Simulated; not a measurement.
# Ge₂H₂ (triplet): trial inputs and their diagnosis at distance Ge1–H3 = 1.399 Å

3 inputs are run for Ge₂H₂ (triplet) as typed; the log has to tell whether the result can be used and what must change.

The runs use an electronic-structure code, Gaussian basis; the settings change from run to run.

33 further runs of the same task are left out: 1 for a mislabelled method, 27 that didn't finish, 5 set aside as unsound or not needed.

## (1) What is computed

The geometry derives from a PBE0/def2-TZVP stationary point (not a proven minimum). One bond is set to the value named and the two fragments are kept rigid. No spin-orbit coupling is included. The filled d shell of Ge may be among the frozen orbitals whatever the setting's name suggests; the logs give the count.

4 atoms, charge 0, spin multiplicity 3.

Atoms are counted from 1 here; the program's logs count them from 0.

Bond lengths: Ge1–Ge2 2.407 Å, Ge1–H3 1.399 Å, Ge2–H4 1.581 Å. Angles: Ge2–Ge1–H3 103.7°, Ge1–Ge2–H4 103.7°.

## (2) Attempt 1

File in.yaml:

```yaml
crystal:
  periodic: [false, false, false]
  atoms:
    - {symbol: Ge, position_ang: [0.050000, 0.363683, -0.901352]}
    - {symbol: Ge, position_ang: [0.000000, 0.063683, -1.201352]}
    - {symbol: H, position_ang: [0.000000, 1.279125, 1.602660]}
    - {symbol: H, position_ang: [0.000000, -1.451245, -1.654099]}
basis:
  gaussian: {orbitals: cc-pVDZ, fitting: {mean_field: def2-universal-jkfit}}
magnetization: {spin_polarized: false, initial_magnetization: 2}
hamiltonian: {xc: {name: PBE}, pseudopotentials: {relativity: scalar}}
correlation: {method: bccd, electrons: outside_noble_gas, diis_vectors: 12}
scf: {omitted_lower_state_checks: [cluster_reference]}
```

The run is started by

```
dft run in.yaml --threads 1 --pin off --events-out ev --progress --plain --max-ram 2393MiB
```

Standard output (excerpt; [...] marks lines left out):

```text
Functional definition: PBE
  name "PBE"
  cite "Perdew, Burke & Ernzerhof, Phys. Rev. Lett. 77, 3865 (1996) doi:10.1103/PhysRevLett.77.3865"
  parent pbe
[...]
568 factors; integrals over basis functions are off by at most 5.7e-1 eV
[...]
mean field -110849.73406471 eV, -4073.6525902297 hartree, gradient 8.3e-6 eV, S^2 2.000000; 7 other end points of the search recorded, 0 dependent functions left out
28 core orbitals not correlated, not the lowest: weight in the atoms' cores, before any rotation towards them, 0.230 or more for the frozen orbitals, at most 0.033 for the correlated occupied ones
reference -110757.93366584 eV, -4070.2789877957 hartree; 6, 4 occupied and 30, 32 virtual orbitals, 568 factors
second order -1.80673877 eV of doubles, -0.33481822 eV of singles
cycle   1  -2.38651080 eV  change   -2.5e-1 eV  update   4.1e-2
[...]
cycle  10  -2.45596642 eV  change   -8.7e-7 eV  update   8.7e-6
Total energy: -110760.38963226 eV, -4070.3692428969 hartree
Relativity: scalar
Checks for a lower state left out: cluster_reference
```

Wall time 8.5 s (1 thread of Intel Xeon Platinum 8259CL at 2.50GHz, shared host).

**Diagnosis.** The run converged, which proves nothing about the input. One atom lies on top of another. The shortest distance is 0.43 Å, against 1.40 Å in the geometry of step 1. Its energy belongs to another geometry. Fix: restore its position.

## (3) Attempt 2

File in.yaml:

```yaml
crystal:
  periodic: [false, false, false]
  atoms:
    - {symbol: Ge, position_ang: [0.000000, -0.061295, 1.202066]}
    - {symbol: Ge, position_ang: [0.000000, 0.063683, -1.201352]}
    - {symbol: H, position_ang: [0.000000, 1.279125, 1.602660]}
    - {symbol: H, position_ang: [0.000000, -1.451245, -1.654099]}
basis:
  gaussian: {orbitals: STO-3G}
magnetization: {spin_polarized: false, initial_magnetization: 2}
correlation: {method: sc_nevpt2, electrons: outside_noble_gas, active_space: {window: {electrons: 4, orbitals: 4}, states: [{multiplicity: 3, irrep: Sigma, weights: [1]}]}}
```

Launched as before.

Standard output:

```text
Functional definition: HF
  name "HF"
  cite "Fock, Z. Phys. 61, 126 (1930) doi:10.1007/BF01340294"
  parent pbe
  exchange = exact_x
  correlation = 0
the irreps are read with x along [0.000, 1.000, 0.000], y along [0.000, 0.000, 1.000] and z along [1.000, 0.000, 0.000] of the geometry given
479 factors; integrals over basis functions are off by at most 3.5e-8 eV
mean field evaluation 1: about -111690.0377 eV, gradient 5.8e0 eV
mean field evaluation 2: about -111690.0448 eV, gradient 5.8e0 eV
mean field evaluation 4: about -111690.2962 eV, gradient 4.9e-1 eV
mean field evaluation 8: about -111690.2899 eV, gradient 6.8e-2 eV
mean field evaluation 16: about -111685.2166 eV, gradient 1.7e1 eV
mean field evaluation 32: about -111689.4710 eV, gradient 2.1e0 eV
mean field evaluation 64: about -111687.9970 eV, gradient 3.1e-2 eV
mean field -111690.52832672 eV, -4104.5512094476 hartree, gradient 4.6e-6 eV, S^2 2.000000; 6 other end points of the search recorded, 0 dependent functions left out
reference -111690.52832672 eV, -4104.5512094476 hartree; 34, 32 occupied and 4, 6 virtual orbitals, 479 factors
Error: the irrep Sigma is not accepted for these orbitals, which take A', A'', or 1 to 2
```

It took 2.8 s on 1 thread of Intel Xeon Platinum 8259CL at 2.50GHz, shared host.

Diagnosis: The run stopped with an error. The symmetry label isn't in the molecule's group. To mend it, name an irrep that the log lists.

## (4) Attempt 3

File in.yaml:

```yaml
crystal:
  periodic: [false, false, false]
  atoms:
    - {symbol: Ge, position_ang: [0.000000, -0.032437, 0.636133]}
    - {symbol: Ge, position_ang: [0.000000, 0.033701, -0.635755]}
    - {symbol: H, position_ang: [0.000000, 0.676913, 0.848128]}
    - {symbol: H, position_ang: [0.000000, -0.767999, -0.875349]}
basis:
  gaussian: {orbitals: cc-pVDZ}
magnetization: {spin_polarized: false, initial_magnetization: 2}
hamiltonian: {xc: {name: PBE}}
correlation: {method: ccsd_t, electrons: outside_noble_gas}
scf: {lower_state_search: off}
```

Launched as before.

Standard output (excerpt; [...] marks lines left out):

```text
Functional definition: PBE
  name "PBE"
  cite "Perdew, Burke & Ernzerhof, Phys. Rev. Lett. 77, 3865 (1996) doi:10.1103/PhysRevLett.77.3865"
  parent pbe
[...]
749 factors; integrals over basis functions are off by at most 5.1e-4 eV
[...]
mean field -112968.71277966 eV, -4151.5236217086 hartree, gradient 3.1e-6 eV, S^2 2.000000; 0 other end points of the search recorded, 0 dependent functions left out
28 core orbitals not correlated: weight in the atoms' cores, before any rotation towards them, 0.986 or more for the frozen orbitals, at most 0.011 for the correlated occupied ones
reference -112893.30372594 eV, -4148.7523900987 hartree; 6, 4 occupied and 30, 32 virtual orbitals, 749 factors
second order -4.40922210 eV of doubles, -0.21462833 eV of singles
cycle   1  -4.97148518 eV  change   -3.5e-1 eV  update   4.9e-2
[...]
cycle  10  -5.12146377 eV  change   -2.0e-6 eV  update   4.7e-6
perturbative correction -0.17957936 eV, -0.0065994198 hartree
Total energy: -112898.60476907 eV, -4148.9471998406 hartree
Checks for a lower state left out: stability, starts, cluster_reference, orbital_swaps, neighbouring_geometries, increment
```

Run time: 3.1 s. Hardware: 1 thread of Intel Xeon Platinum 8259CL at 2.50GHz, shared host.

Diagnosis: The run converged, which proves nothing about the input. The coordinates are scaled by the bohr-ångström factor. The shortest distance is 0.74 Å, against 1.40 Å in the geometry of step 1. Its energy belongs to another geometry. Fix: restore the coordinates in ångström.

## (5) How the runs ended

| attempt | level | ended | cause | time |
| --- | --- | --- | --- | --- |
| 1 | BCCD/cc-pVDZ | converged | one atom lies on top of another | 8.5 s |
| 2 | NEVPT2(4,4)/STO-3G | stopped by an error | the symmetry label isn't in the molecule's group | 2.8 s |
| 3 | CCSD(T)/cc-pVDZ | converged | the coordinates are scaled by the bohr-ångström factor | 3.1 s |

2 converged, 1 stopped by an error. The input that converges on a wrong geometry or spin is the dangerous one: no error points at it, so geometry and ⟨S²⟩ have to be checked.
